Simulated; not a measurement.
# CdTe: stress in a strained cell

Aim: deform CdTe (zz strain of +3 %) and compute stress, forces and field gradients with LAPW, PAW and all-electron datasets made for the crystal.

Program: an electronic-structure code. Level of theory: DFT PBE, scalar-relativistic. These are calculated values, not measurements.

### 1 The system as given

Symmetry: P3_121, No. 152, trigonal system. The conventional cell has a = 4.625 Å, b = 4.625 Å, c = 10.500 Å, α = 90.00°, β = 90.00°, γ = 120.00°. Cd (site symmetry 2) is surrounded by 4 Te at 2.89 to 2.91 Å. Te (site symmetry 2) is surrounded by 4 Cd at 2.89 to 2.91 Å.

As a file:

```cif
data_structure
_symmetry_space_group_name_H-M 'P 1'
_symmetry_Int_Tables_number 1
_cell_length_a 4.6247
_cell_length_b 4.6247
_cell_length_c 10.5000
_cell_angle_alpha 90.000
_cell_angle_beta 90.000
_cell_angle_gamma 120.000
_cell_volume 194.48
loop_
_atom_site_label
_atom_site_type_symbol
_atom_site_fract_x
_atom_site_fract_y
_atom_site_fract_z
_atom_site_occupancy
Cd1 Cd 0.00000 0.49363 0.66667 1
Cd2 Cd 0.50637 0.50637 0.00000 1
Cd3 Cd 0.49363 0.00000 0.33333 1
Te1 Te 0.00000 0.49712 0.16667 1
Te2 Te 0.50288 0.50288 0.50000 1
Te3 Te 0.49712 0.00000 0.83333 1
```

Atoms are numbered in the order of the input: Cd1, Cd2, Cd3, Te4, Te5, Te6.

### 2 The deformed structure

Space group P3_121 before, P3_121 after.

### 3 All-electron LAPW

Contents of input.yaml:

```yaml
crystal:
  lattice:
    - [4.6246684451, 0.0, 0.0]
    - [-2.3123342226, 4.0050803575, 0.0]
    - [0.0, 0.0, 10.81497528]
  atoms:
    - { symbol: Cd, position: [0.0, 0.493627, 0.6666666667] }
    - { symbol: Cd, position: [0.506373, 0.506373, 0.0] }
    - { symbol: Cd, position: [0.493627, 0.0, 0.3333333333] }
    - { symbol: Te, position: [0.0, 0.497123, 0.1666666667] }
    - { symbol: Te, position: [0.502877, 0.502877, 0.5] }
    - { symbol: Te, position: [0.497123, 0.0, 0.8333333333] }
kpoints:
  mp_grid: { grid: [9, 9, 4] }
  band_path:
    path:
      - [0.0, 0.0, 0.0]
      - [0.5, 0.0, 0.0]
      - [0.3333333333, 0.3333333333, 0.0]
      - [0.0, 0.0, 0.0]
      - [0.0, 0.0, 0.5]
      - [0.5, 0.0, 0.5]
      - [0.3333333333, 0.3333333333, 0.5]
      - [0.0, 0.0, 0.5]
      - [0.5, 0.0, 0.5]
    npoints: 5
scf:
  occupations: { method: fermi_dirac, width: 0.03 }
hamiltonian:
  xc: pbe
  pseudopotentials: { kind: all_electron, lapw: { basis_error: 0.0005 } }
output:
  forces: true
  stress: true
  eigenvalues: true
```

Launch:

```console
> dft run input.yaml --threads 2 --pin off --max-ram 6144MiB --backend cpu --events-out ev --progress --plain --runs-dir out
```

Output:

```text
LAPW: plane waves up to 8.031 Å⁻¹, error target 5.0e-4 eV per atom; small_component_spin mean_spin; Cd in spheres of 1.476 Å, 20 of its electrons in bands, Dirac shells []; Te in spheres of 1.449 Å, 24 of its electrons in bands, Dirac shells []
Engine: dft
Pseudopotentials: kind: all_electron
Pseudopotential: Cd, LAPW, valence charge 20, Koelling and Harmon's equation, gaussian nucleus
Pseudopotential: Te, LAPW, valence charge 24, Koelling and Harmon's equation, gaussian nucleus
Functional definition: PBE
  parameter kappa = 0.804
  parameter beta = 0.06672455060314922
  exchange = pbe_x(kappa = kappa, mu = beta*pi^2/3)
  correlation = pbe_c(beta = beta)
Crystal: 6 atoms, lattice volume = 200.317 Å³
Basis set: ecut = 245.7323976896578 eV, 1737 PW (Γ), exchange–correlation at level 2
Bands: 80, of which v1, the nominal top of the filled ones, is band 66 counted from 1 (65 counted from 0)
Symmetry: 6 space group operations
Space group: P3121 (ITA 152), of the structure as read, at distance tolerance 5.9e-5 Å
k-points: 43 of 324 (time reversal used)
Non-local potential: Cd, projectors of the file, none
Non-local potential: Te, projectors of the file, none
Initial density: superposition of atomic densities (chi_scale 0.1, normalization cell, long waves kept (reshape's long-wave potential 0.00 eV rms))
Initial wavefunctions: plane waves of lowest kinetic energy (no species holds an atomic orbital)
Functional: x = pbe(κ = 0.804, μ = 0.2195149727645171), c = pbe(β = 0.06672455060314922)
iter 1 solved again at ethr=1.58e-3 eV; its pass at ethr=1.00e-1 eV (dr2=2.08e0 eV) is discarded
SCF iter   1: F=—  HF=-1011362.336753 eV  |F-HF|=—  |Δ(HF+E_count)|=         —  Δρ=2.07e-2  dr2=2.09e0  ethr=1.58e-3  ⟨swp⟩=2.0  Hψ=21781  notcnv=0
preconditioner: auto → Resta (q_TF=auto, 2.545 Å⁻¹)  ε∞=4.0  [insulator: Δε(μ)=0.299 eV  Ē_g=11.111 eV  σ=0.030 eV  W_gap=0.99  n_scr=50 (ndim 8)  ℏωp=19.3 eV  f_vac=0.132  D(μ)=0.00/eV (n_scr^D=0)  ε∞_Penn≈4.0]
SCF iter   2: F=—  HF=-1011361.610735 eV  |F-HF|=—  |Δ(HF+E_count)|=   7.26e-1  Δρ=9.80e-3  dr2=4.06e-1  ethr=1.58e-3  ⟨swp⟩=2.0  Hψ=10536  notcnv=0
preconditioner: auto → Kerker (q_TF=auto, 2.545 Å⁻¹)  [metal: Δε(μ)=0.034 eV  Ē_g=11.530 eV  σ=0.030 eV  W_gap=0.28  n_scr=50 (ndim 8)  ℏωp=19.3 eV  f_vac=0.139  D(μ)=0.10/eV (n_scr^D=0)]
SCF iter   3: F=—  HF=-1011361.558672 eV  |F-HF|=—  |Δ(HF+E_count)|=   5.21e-2  Δρ=6.29e-3  dr2=1.82e-1  ethr=3.08e-4  ⟨swp⟩=2.0  Hψ=10364  notcnv=0
iter 4 solved again at ethr=1.28e-5 eV; its pass at ethr=1.38e-4 eV (dr2=1.68e-2 eV) is discarded
SCF iter   4: F=—  HF=-1011361.519987 eV  |F-HF|=—  |Δ(HF+E_count)|=         —  Δρ=2.17e-3  dr2=1.68e-2  ethr=1.28e-5  ⟨swp⟩=2.0  Hψ=17505  notcnv=0
the basis was enlarged: its passes take 511.8 KiB over the memory plan, 2 of 2 planned eigensolver slots
SCF iter   5: F=—  HF=-1011361.526318 eV  |F-HF|=—  |Δ(HF+E_count)|=   6.33e-3  Δρ=4.56e-4  dr2=5.39e-4  ethr=1.27e-5  ⟨swp⟩=2.0  Hψ=9959  notcnv=0
SCF iter   6: F=—  HF=-1011361.526819 eV  |F-HF|=—  |Δ(HF+E_count)|=   5.01e-4  Δρ=2.20e-4  dr2=1.46e-4  ethr=4.09e-7  ⟨swp⟩=3.0  Hψ=10258  notcnv=0
SCF iter   7: F=—  HF=-1011361.526855 eV  |F-HF|=—  |Δ(HF+E_count)|=   3.61e-5  Δρ=1.10e-4  dr2=2.86e-5  ethr=1.10e-7  ⟨swp⟩=3.0  Hψ=10250  notcnv=0
SCF iter   8: F=—  HF=-1011361.526900 eV  |F-HF|=—  |Δ(HF+E_count)|=   4.53e-5  Δρ=2.66e-5  dr2=2.39e-6  ethr=2.17e-8  ⟨swp⟩=3.0  Hψ=10455  notcnv=0
SCF iter   9: F=—  HF=-1011361.526903 eV  |F-HF|=—  |Δ(HF+E_count)|=   2.21e-6  Δρ=1.10e-5  dr2=3.92e-7  ethr=1.81e-9  ⟨swp⟩=3.0  Hψ=10353  notcnv=0
SCF iter  10: F=-1011361.526903 eV  HF=-1011361.526903 eV  |F-HF|=2.84e-8  |Δ(HF+E_count)|=   3.14e-7  Δρ=3.86e-6  dr2=5.51e-8  ethr=2.97e-10  ⟨swp⟩=3.0  Hψ=10328  notcnv=0
SCF 1 converged in 10 iterations: F = -1011361.526903 eV  dr2 = 5.51e-8
NSCF: frozen V_eff on 41 k-points
SCF converged after 10 iterations
Free energy (F): -1011361.526903 eV
Harris-Foulkes:  -1011361.526903 eV  (|F-HF|=2.84e-8)
Internal energy: -1011361.526565 eV  (E = F + TS)
E sigma→0 (E₀):  -1011361.526734 eV
Entropy (-TS):   -0.000338 eV (-0.056 meV/atom)
Fermi energy:    9.172123 eV
--- Per-component energies (eV) ---
  E_band       = -4877.621057
  E_kinetic    = 1064189.361056
  E_xc         = -27000.921800
  E_electrostatic = -2048549.965821  (all electrons and nuclei)
  E_smearing   = -0.000338  (= −TS)
  E_closure    = 0.000000  (closes the sum)
  E_atoms      = -1011347.797182  (free atoms, spherical and without spin; not in F)
  Σ components = -1011361.526903   (vs F -1011361.526903, Δ=0.00e0)
  Basis errors (estimates in eV, not in F): energy 2.4e-4 per atom: plane waves 2.2e-4 (1.2e-4 summed), levels above the bands 3.9e-104, relativity 2.4e-8, radial functions 1.7e-5, core shells 8.4e-8; eigenvalues (radial functions only) 4.3e-7; not estimated: angular momenta, meshes, grids; target (lapw.basis_error) 5.0e-4; muffin-tin radii Cd 1.476 Å, Te 1.449 Å
--- Forces (eV/Å), atoms counted from 1 ---
  atom   1  Cd    -0.00086142     0.00149202    -0.00000000
  atom   2  Cd    -0.00086142    -0.00149202     0.00000000
  atom   3  Cd     0.00172283     0.00000000     0.00000000
  atom   4  Te    -0.00490145     0.00848956    -0.00000000
  atom   5  Te    -0.00490145    -0.00848956     0.00000000
  atom   6  Te     0.00980290     0.00000000     0.00000000
  max |Σ_I F_I| component: 1.39e-17 eV/Å
--- Stress (GPa, compression-positive) ---
       -0.992888       0.000000      -0.000000
        0.000000      -0.992888      -0.000000
       -0.000000      -0.000000      -1.972713
  P = ⅓ Tr σ = -1.3195 GPa (-13.195 kbar)
--- Band table (eV; the first three rows and the last of 43) ---
  k-point 0: bands = ["-149.5269", "-149.5269", "-149.5269", "-99.5840", "-99.5840", "-99.5840", "-99.5726", "-99.5726", "-99.5726", "-99.5345", "-99.5345", "-99.5345", "-93.0521", "-93.0521", "-93.0521", "-54.1271", "-54.1271", "-54.1271", "-54.1075", "-54.1075", "-54.1075", "-54.1048", "-54.1048", "-54.1047", "-26.9209", "-26.9209", "-26.9200", "-26.9149", "-26.9148", "-26.9148", "-26.8817", "-26.8817", "-26.8816", "-26.8702", "-26.8697", "-26.8697", "-26.8613", "-26.8607", "-26.8607", "-1.9179", "-1.3945", "-1.3945", "0.8446", "0.8446", "0.9578", "0.9783", "0.9783", "1.0082", "1.0208", "1.0417", "1.0417", "1.0477", "1.0552", "1.0552", "1.1012", "1.1853", "1.1853", "5.3744", "5.3744", "7.5988", "8.7115", "8.7115", "8.7605", "8.7605", "8.8885", "8.9985", "9.1078", "11.6953", "11.6953", "13.2813", "13.2813", "14.1217", "14.1217", "15.2781", "15.4445", "15.5247", "15.5247", "15.7363", "15.9801", "15.9801"]
  k-point 1: bands = ["-149.5269", "-149.5269", "-149.5269", "-99.5840", "-99.5840", "-99.5840", "-99.5726", "-99.5726", "-99.5726", "-99.5345", "-99.5345", "-99.5345", "-93.0521", "-93.0521", "-93.0521", "-54.1271", "-54.1271", "-54.1271", "-54.1075", "-54.1075", "-54.1075", "-54.1049", "-54.1048", "-54.1047", "-26.9211", "-26.9206", "-26.9201", "-26.9149", "-26.9148", "-26.9148", "-26.8818", "-26.8817", "-26.8816", "-26.8701", "-26.8698", "-26.8696", "-26.8612", "-26.8609", "-26.8606", "-1.8758", "-1.5828", "-1.2459", "0.8078", "0.8966", "0.9601", "0.9688", "0.9793", "0.9925", "1.0229", "1.0350", "1.0403", "1.0462", "1.0464", "1.0737", "1.1060", "1.1460", "1.2345", "4.8356", "6.1505", "7.6852", "8.0577", "8.3012", "8.7430", "8.7867", "8.8743", "9.0625", "9.9861", "11.3565", "11.8728", "12.8808", "13.8765", "13.9263", "14.6250", "14.7051", "15.1783", "15.4080", "15.5460", "15.8180", "15.9020", "15.9720"]
  k-point 2: bands = ["-149.5269", "-149.5269", "-149.5269", "-99.5840", "-99.5840", "-99.5840", "-99.5726", "-99.5726", "-99.5726", "-99.5345", "-99.5345", "-99.5345", "-93.0521", "-93.0521", "-93.0521", "-54.1271", "-54.1271", "-54.1271", "-54.1075", "-54.1075", "-54.1074", "-54.1049", "-54.1048", "-54.1048", "-26.9212", "-26.9203", "-26.9203", "-26.9148", "-26.9148", "-26.9147", "-26.8818", "-26.8816", "-26.8816", "-26.8700", "-26.8700", "-26.8695", "-26.8611", "-26.8611", "-26.8605", "-1.7566", "-1.7566", "-1.1890", "0.7947", "0.9510", "0.9510", "0.9642", "0.9683", "0.9683", "1.0282", "1.0282", "1.0416", "1.0416", "1.0481", "1.0807", "1.1207", "1.1207", "1.2598", "4.6386", "7.0696", "7.0696", "7.9339", "7.9339", "8.7407", "8.8316", "8.8316", "9.2012", "10.7811", "10.7811", "11.9371", "12.7303", "14.0598", "14.1914", "14.6031", "14.6031", "15.2975", "15.2975", "15.4790", "15.4790", "15.6314", "15.6314"]
  k-point 42: bands = ["-149.5269", "-149.5269", "-149.5269", "-99.5840", "-99.5840", "-99.5840", "-99.5726", "-99.5726", "-99.5726", "-99.5345", "-99.5345", "-99.5345", "-93.0521", "-93.0521", "-93.0521", "-54.1272", "-54.1272", "-54.1272", "-54.1075", "-54.1075", "-54.1075", "-54.1048", "-54.1048", "-54.1048", "-26.9210", "-26.9210", "-26.9202", "-26.9145", "-26.9145", "-26.9145", "-26.8814", "-26.8813", "-26.8813", "-26.8702", "-26.8699", "-26.8699", "-26.8607", "-26.8605", "-26.8605", "-1.3035", "-1.3035", "-1.2842", "0.8511", "0.9840", "0.9840", "1.0023", "1.0040", "1.0040", "1.0238", "1.0621", "1.0621", "1.0855", "1.0855", "1.0954", "1.3093", "1.4775", "1.4775", "4.7513", "5.6909", "5.6909", "6.7682", "6.7682", "6.9085", "6.9085", "7.7833", "8.5751", "11.4563", "11.4563", "11.7636", "12.9916", "13.5830", "13.5830", "14.2386", "15.3395", "15.4751", "15.4751", "16.5983", "16.5983", "17.5524", "17.5524"]
```

It took 4.2 min on 2 threads of Arm Neoverse V1, shared host; peak memory 1.1 GiB.

Result: pressure -1.32 GPa; no gap; largest force 0.010 eV/Å.

[end of part 1 of 2]
